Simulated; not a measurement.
**NiPt: guest atoms put in**

This session takes NiPt and sets out to test it as a host for H.

Program: an electronic-structure code. Level of theory: DFT r2SCAN, scalar-relativistic, plane waves, PAW. These are calculated values, not measurements.

4 further runs of the same task are left out: 4 set aside as unsound or not needed.

## Step 1: Starting point

It takes space group P4/mmm (No. 123, tetragonal). Conventional cell: a = 2.707 Å, b = 2.707 Å, c = 3.580 Å, α = 90.00°, β = 90.00°, γ = 90.00°. Around Ni (site symmetry 4/mmm) lie 8 Pt at 2.62 Å and 4 Ni at 2.71 Å. Around Pt (site symmetry 4/mmm) lie 8 Ni at 2.62 Å and 4 Pt at 2.71 Å.

Coordinates:

```
CELL_PARAMETERS angstrom
2.70684 0.00000 0.00000
0.00000 2.70684 0.00000
0.00000 0.00000 3.58049
ATOMIC_POSITIONS crystal
Ni 0.50000 0.50000 0.50000
Pt 0.00000 0.00000 0.00000
```

It goes back to an entry of the Materials Project, which need not be the stable form.

It is the result of an earlier relaxation at this level (volume 13.12 Å³/atom; gap on the mesh: none (metal), site moments up to 1.0 μB).

Its energy, with the smearing taken to zero, is -18382.3420 eV for the 2-atom cell on a 14×14×10 mesh; differences below count from it.

## Step 2: Next: 1 H put on empty site 2 in one host cell


The cell holds 1 Ni, 1 Pt, 1 H: a = 2.707 Å, b = 2.707 Å, c = 3.580 Å, α = 90.00°, β = 90.00°, γ = 90.00°.

## Step 3: Probe: one point at the start

Input file input.yaml:

```yaml
crystal:
  lattice:
    - [2.7068433801, 0.0, 0.0]
    - [0.0, 2.7068433801, 0.0]
    - [0.0, 0.0, 3.5804882874]
  atoms:
    - { symbol: Ni, position: [0.5, 0.5, 0.5], spin: 1.07 }
    - { symbol: Pt, position: [0.0, 1.0, 0.0], spin: 0.43 }
    - { symbol: H, position: [0.0, 0.0, 0.5] }
basis:
  ecutwfc: 500
kpoints:
  mp_grid: { grid: [6, 6, 6] }
hamiltonian:
  xc: r2scan
scf:
  occupations: { method: gaussian, width: 0.1 }
  lower_state_search: "off"
output:
  forces: true
  stress: true
  eigenvalues: true
  populations: true
magnetization:
  spin_polarized: true
```

Run with:

```sh
> dft run input.yaml --threads 2 --pin off --max-ram 5120MiB --backend cpu --events-out ev --progress --plain --runs-dir out
```

The log of the run (excerpt; [...] marks lines left out):

```text
[...]
this state was not tested for a lower state beside it, because the mixer in use, unlike msr1, does not test its closes by its own steps (another_mixer; see scf.mixing.algorithm and scf.lower_state_search)
SCF converged after 17 iterations
Magnetization: 0.6358 μB (18.8179 up, 18.1821 down)
Absolute magnetization: 0.7157 μB (∫|ρ↑−ρ↓|, with the PAW one-centre terms)
Spin contamination: 0.0091 ħ² per cell (⟨S²⟩ above its minimum at these occupations)
Per-site moments (μB) at R_I (Å): [(0.494951205045216, 0.789536265242433), (0.11712714652114861, 0.7384757092762501), (-0.003587782420848, 0.7384757092762501)]
Free energy (F): -18397.817316 eV
[...]
E sigma→0 (E₀):  -18397.810476 eV
Entropy (-TS):   -0.013682 eV (-4.561 meV/atom)
Fermi energy:    21.969839 eV
[...]
--- Forces (eV/Å), atoms counted from 1 ---
  atom   1  Ni     0.00000000     0.00000000     0.00000000
  atom   2  Pt    -0.00000000     0.00000000     0.00000000
  atom   3  H     -0.00000000     0.00000000     0.00000000
[...]
--- Stress (GPa, compression-positive) ---
       20.154314       0.000000       0.000000
        0.000000      20.154314       0.000000
        0.000000       0.000000      30.221402
  P = ⅓ Tr σ = 23.5100 GPa (235.100 kbar)
--- Band table (eV; the first three rows and the last of 80) ---
  k-point 0 ↑: bands = ["-85.2356", "-79.0349", "-44.1742", "-44.1742", "-44.1529", "-32.8808", "-32.4620", "-32.4620", "8.7936", "13.7594", "15.2490", "18.2720", "18.2720", "19.3193", "19.8511", "20.4808", "21.4051", "21.5224", "21.5224", "24.1193", "30.7359", "32.5414", "32.5414", "35.4669"]
[...]
--- Löwdin populations: 3 sites ---
  site symbol       q [e]    m [muB]
     0     Ni     17.5774     0.4855
     1     Pt     17.9575     0.1738
     2      H      1.1305     0.0019
  spilling = 0.009046 (of n_electrons = 37.000000)
```

It took 6.7 s on 2 threads of Arm Neoverse V2, shared host; peak memory 0.38 GiB.

Read-out: pressure 23.5 GPa, largest force 0.00 eV/Å, gap on this mesh none (metal). With stress or forces this large, a rough relaxation on a coarse mesh goes ahead of the careful one.

## Step 4: Rough relaxation on the coarse mesh

Input file input.yaml:

```yaml
crystal:
  lattice:
    - [2.7068433801, 0.0, 0.0]
    - [0.0, 2.7068433801, 0.0]
    - [0.0, 0.0, 3.5804882874]
  atoms:
    - { symbol: Ni, position: [0.5, 0.5, 0.5], spin: 0.54 }
    - { symbol: Pt, position: [0.0, 1.0, 0.0], spin: 0.13 }
    - { symbol: H, position: [0.0, 0.0, 0.5] }
basis:
  ecutwfc: 500
kpoints:
  mp_grid: { grid: [8, 8, 6] }
hamiltonian:
  xc: r2scan
scf:
  occupations: { method: gaussian, width: 0.1 }
output:
  forces: true
  stress: true
  eigenvalues: true
  populations: true
magnetization:
  spin_polarized: true
relax:
  adjacent_minimum: "off"
  f_tol: 0.0325
  max_steps: 70
  cell: { stress_tol: 0.24 }
```

Run with:

```sh
> dft run input.yaml --threads 2 --pin off --max-ram 5120MiB --backend cpu --events-out ev --progress --plain --runs-dir out
```

The log of the run (excerpt; [...] marks lines left out):

```text
Warning: RAYON_NUM_THREADS=2 ignored (pool sized by the plan → 2); use --threads N
[...]
Pseudopotentials: kind: paw
Pseudopotential: Ni, paw, valence charge 18, recommended cutoff 500 eV (meta_gga), Ni.paw
Pseudopotential: Pt, paw, valence charge 18, recommended cutoff 500 eV (meta_gga), Pt.paw
Pseudopotential: H, paw, valence charge 1, recommended cutoff 500 eV (meta_gga), H.paw
Functional definition: r2SCAN
[...]
Crystal: 3 atoms, lattice volume = 26.234 Å³
Basis set: ecut = 500 eV, 649 PW (Γ), exchange–correlation on 80×80×108 points (64 copies of the dense FFT grid, shifted against one another)
Bands: 23, of which v1, the nominal top of the filled ones, is band 19 counted from 1 (18 counted from 0)
Symmetry: 16 space group operations
Space group: P4/mmm (ITA 123), of the structure as read, at distance tolerance 3.0e-5 Å
Magnetic group: BNS 123.339 (UNI 999), of the structure as read, at distance tolerance 3.0e-5 Å
k-points: 60 of 384
[...]
Starting moments: Σ|m| = 0.67 μB on 2 of 3 sites
[...]
SCF iter   1: F=—  HF=-18395.744987 eV  |F-HF|=—  |Δ(HF+E_count)|=         —  Δρ=4.54e-2 (↑4.54e-2 ↓4.27e-2)  dr2=2.30e0  dr2_τ=2.42e-2  dr2_m=2.68e-2  M=0.658 μB ∫|m|=0.691 μB  β_m=1.00  ethr=3.10e-3  ⟨swp⟩=5.4  Hψ=10512  notcnv=0
[...]
relax step   1: F+E_penalty+E_count = -18397.79794480 eV  Δ(F+E_penalty+E_count) = +0.000e0 eV  max|allowed force component| = 2.902e-29 eV/Å  Δτ_max = 0.0000 Å  P = +23.410 GPa  Ω = 26.234 Å³  (17 SCF iters, dr2 threshold 1.00e-7 eV, accepted)
[...]
Starting moments: Σ|m| = 0.67 μB on 2 of 3 sites; this step starts from the density that it was given
[...]
spin=Collinear: Kerker preconditioning applied to the charge; magnetization (m = ρ↑ − ρ↓) channel mixes plain (no charge-response kernel on spin).
[...]
SCF iter   7: F=—  HF=-18397.948255 eV  |F-HF|=—  |Δ(HF+E_count)|=   1.35e-3  Δρ=6.60e-4 (↑6.60e-4 ↓3.74e-4)  dr2=1.05e-4  dr2_τ=8.23e-7  dr2_m=2.21e-5  M=0.682 μB ∫|m|=0.794 μB  β_m=1.00  ethr=7.96e-8  ⟨swp⟩=2.8  Hψ=5961  notcnv=0  defer=24  κ⁻¹=1.1e-4(r=6)
```

## Step 5: The log goes on: 1 H put on empty site 2 of 1 host cells, relaxed

The log, continued (excerpt; [...] marks lines left out):

```text
SCF iter   8: F=—  HF=-18397.948520 eV  |F-HF|=—  |Δ(HF+E_count)|=   2.64e-4  Δρ=5.85e-4 (↑5.85e-4 ↓3.40e-4)  dr2=6.94e-5  dr2_τ=6.26e-7  dr2_m=2.43e-5  M=0.687 μB ∫|m|=0.800 μB  β_m=1.00  ethr=3.57e-8  ⟨swp⟩=2.2  Hψ=5086  notcnv=0  defer=22  κ⁻¹=6.7e-6(r=7)
[...]
relax step   2: F+E_penalty+E_count = -18397.94940631 eV  Δ(F+E_penalty+E_count) = -1.515e-1 eV  max|allowed force component| = 2.104e-29 eV/Å  Δτ_max = 0.0000 Å  P = -2.403 GPa  Ω = 28.847 Å³  energy of the carried Pulay correction = -2.520e-3 eV  (18 SCF iters, dr2 threshold 3.00e-7 eV, accepted)
[...]
relax step   3: F+E_penalty+E_count = -18397.95230000 eV  Δ(F+E_penalty+E_count) = -2.894e-3 eV  max|allowed force component| = 2.100e-29 eV/Å  Δτ_max = 0.0000 Å  P = -0.486 GPa  Ω = 28.571 Å³  energy of the carried Pulay correction = -2.268e-3 eV  (15 SCF iters, dr2 threshold 3.00e-7 eV, accepted)
[...]
relax step   4: F+E_penalty+E_count = -18397.95260907 eV  Δ(F+E_penalty+E_count) = -3.091e-4 eV  max|allowed force component| = 2.656e-29 eV/Å  Δτ_max = 0.0000 Å  P = -0.070 GPa  Ω = 28.496 Å³  energy of the carried Pulay correction = -2.201e-3 eV  (14 SCF iters, dr2 threshold 3.00e-7 eV, accepted)
Basis set: ecut = 500 eV, 709 PW (Γ), exchange–correlation on 96×96×120 points (64 copies of the dense FFT grid, shifted against one another)
[...]
SCF iter   8: F=—  HF=-18397.955374 eV  |F-HF|=—  |Δ(HF+E_count)|=   1.39e-6  Δρ=1.99e-5 (↑1.18e-5 ↓1.99e-5)  dr2=2.61e-8  dr2_τ=8.69e-10  dr2_m=5.66e-8  M=0.648 μB ∫|m|=0.761 μB  β_m=1.00  ethr=1.36e-10  ⟨swp⟩=2.2  Hψ=5057  notcnv=0  κ⁻¹=2.2e-3(r=6)
```

## Step 6: The log goes on: 1 H put on empty site 2 of 1 host cells, relaxed

The log, continued (excerpt; [...] marks lines left out):

```text
SCF iter   9: F=—  HF=-18397.955375 eV  |F-HF|=—  |Δ(HF+E_count)|=   5.62e-7  Δρ=5.18e-5 (↑3.37e-5 ↓5.18e-5)  dr2=2.08e-7  dr2_τ=2.72e-8  dr2_m=4.25e-7  M=0.650 μB ∫|m|=0.763 μB  β_m=1.00  ethr=7.06e-11  ⟨swp⟩=3.0  Hψ=6305  notcnv=0  κ⁻¹=1.5e-3(r=7)
[...]
SCF iter  23: F=-18397.955376 eV  HF=-18397.955376 eV  |F-HF|=1.46e-11  |Δ(HF+E_count)|=  1.35e-10  Δρ=1.88e-7 (↑1.40e-7 ↓1.88e-7)  dr2=3.60e-11  dr2_τ=4.67e-13  dr2_m=3.90e-13  M=0.655 μB ∫|m|=0.768 μB  ethr=1.00e-12  ⟨swp⟩=2.9  Hψ=9624  notcnv=0
at 2 of the mixer's solves, the last at iteration 9, it left a direction of its history that read negative out of its fit and stepped the other way along it
[...]
       -0.000000      -0.000000       0.134838
  P = ⅓ Tr σ = 0.0047 GPa (0.047 kbar)
--- Band table (eV; the first three rows and the last of 120) ---
[... band rows left out ...]
[...]
--- Relaxed structure (4 steps of the walk, 4 accepted, 1 SCFs on fresh bases) ---
  F+E_penalty+E_count = -18397.95537568 eV   max|allowed force component| = 2.656e-29 eV/Å   (the final SCF, on the basis selected at the relaxed cell)
  cell:  # Å, volume = 28.4961 Å³
    - [2.7685689219357164, -1.44744273574656e-33, 0.0]
    - [-1.44744273574656e-33, 2.7685689219357164, 0.0]
    - [0.0, 0.0, 3.717698657908815]
  atoms:
    - { symbol: Ni, position: [0.49999999999999994, 0.49999999999999994, 0.5] }
    - { symbol: Pt, position: [-2.96460008015561e-36, 0.9999999999999999, 0.0] }
    - { symbol: H, position: [1.4823000400778678e-36, -2.0381625551070687e-35, 0.5] }
--- Löwdin populations: 3 sites ---
  site symbol       q [e]    m [muB]
     0     Ni     17.5502     0.5015
     1     Pt     17.9834     0.1879
     2      H      1.1405    -0.0034
  spilling = 0.008809 (of n_electrons = 37.000000)
```

Run time: 47 s. Hardware: 2 threads of Arm Neoverse V2, shared host; peak memory 0.5 GiB.

Step by step:

```tsv
step	energy from step 1 (eV/cell)	largest force component (eV/Å)	pressure (GPa)	volume (Å³)
1	0.0000	0.0000	23.41	26.23
2	-0.1515	0.0000	-2.40	28.85
3	-0.1544	0.0000	-0.49	28.57
4	-0.1547	0.0000	-0.07	28.50
5	-0.1574	0.0000	0.00	28.50
```

Step 1 is the start. Step 5 repeats the geometry before on a plane-wave basis chosen anew for that cell, so the energy can jump there without any move; the table keeps such jumps.

| input's cell | before | after | change |
| --- | --- | --- | --- |
| a (Å) | 2.707 | 2.769 | +2.3 % |
| b (Å) | 2.707 | 2.769 | +2.3 % |
| c (Å) | 3.580 | 3.718 | +3.8 % |
| volume (Å³/atom) | 8.74 | 9.50 | +8.6 % |

## Step 7: Relaxing cell and atoms

Input file input.yaml:

```yaml
crystal:
  lattice:
    - [2.7685689219, 0.0, 0.0]
    - [0.0, 2.7685689219, 0.0]
    - [0.0, 0.0, 3.7176986579]
  atoms:
    - { symbol: Ni, position: [0.5, 0.5, 0.5], spin: 0.56 }
    - { symbol: Pt, position: [0.0, 1.0, 0.0], spin: 0.15 }
    - { symbol: H, position: [0.0, 0.0, 0.5] }
basis:
  ecutwfc: 500
kpoints:
  mp_grid: { grid: [12, 12, 10] }
hamiltonian:
  xc: r2scan
scf:
  occupations: { method: gaussian, width: 0.1 }
output:
  forces: true
  stress: true
  eigenvalues: true
  populations: true
magnetization:
  spin_polarized: true
relax:
  adjacent_minimum: "off"
  f_tol: 0.025
  max_steps: 70
  cell: { stress_tol: 0.12 }
```

Run with:

```sh
> dft run input.yaml --threads 2 --pin off --max-ram 5120MiB --backend cpu --events-out ev --progress --plain --runs-dir out
```

The log of the run (excerpt; [...] marks lines left out):

```text
Warning: RAYON_NUM_THREADS=2 ignored (pool sized by the plan → 2); use --threads N
[...]
[... 5 set-up lines as earlier in the session ...]
[...]
Crystal: 3 atoms, lattice volume = 28.496 Å³
Basis set: ecut = 500 eV, 709 PW (Γ), exchange–correlation on 96×96×120 points (64 copies of the dense FFT grid, shifted against one another)
Bands: 23, of which v1, the nominal top of the filled ones, is band 19 counted from 1 (18 counted from 0)
[... 1 set-up line as earlier in the session ...]
Space group: P4/mmm (ITA 123), of the structure as read, at distance tolerance 3.1e-5 Å
Magnetic group: BNS 123.339 (UNI 999), of the structure as read, at distance tolerance 3.1e-5 Å
k-points: 168 of 1440
[...]
Starting moments: Σ|m| = 0.71 μB on 2 of 3 sites
[...]
SCF iter   1: F=—  HF=-18396.074630 eV  |F-HF|=—  |Δ(HF+E_count)|=         —  Δρ=4.61e-2 (↑4.61e-2 ↓3.95e-2)  dr2=2.32e0  dr2_τ=2.43e-2  dr2_m=3.20e-2  M=0.707 μB ∫|m|=0.743 μB  β_m=1.00  ethr=3.10e-3  ⟨swp⟩=5.2  Hψ=29066  notcnv=0
[...]
spin=Collinear: Kerker preconditioning applied to the charge; magnetization (m = ρ↑ − ρ↓) channel mixes plain (no charge-response kernel on spin).
[...]
relax step   1: F+E_penalty+E_count = -18397.94760131 eV  Δ(F+E_penalty+E_count) = +0.000e0 eV  max|allowed force component| = 1.578e-30 eV/Å  Δτ_max = 0.0000 Å  P = +0.140 GPa  Ω = 28.496 Å³  (17 SCF iters, dr2 threshold 1.00e-7 eV, accepted)
[...]
Starting moments: Σ|m| = 0.71 μB on 2 of 3 sites; this step starts from the density that it was given
[...]
SCF iter   8: F=—  HF=-18397.947587 eV  |F-HF|=—  |Δ(HF+E_count)|=   1.48e-7  Δρ=3.44e-6 (↑2.26e-6 ↓3.44e-6)  dr2=1.30e-9  dr2_τ=2.92e-11  dr2_m=1.05e-9  M=0.729 μB ∫|m|=0.846 μB  β_m=1.00  ethr=2.86e-11  ⟨swp⟩=2.2  Hψ=14050  notcnv=0  κ⁻¹=1.7e-6(r=7)
```

(Part 1 of 2 ends here.)
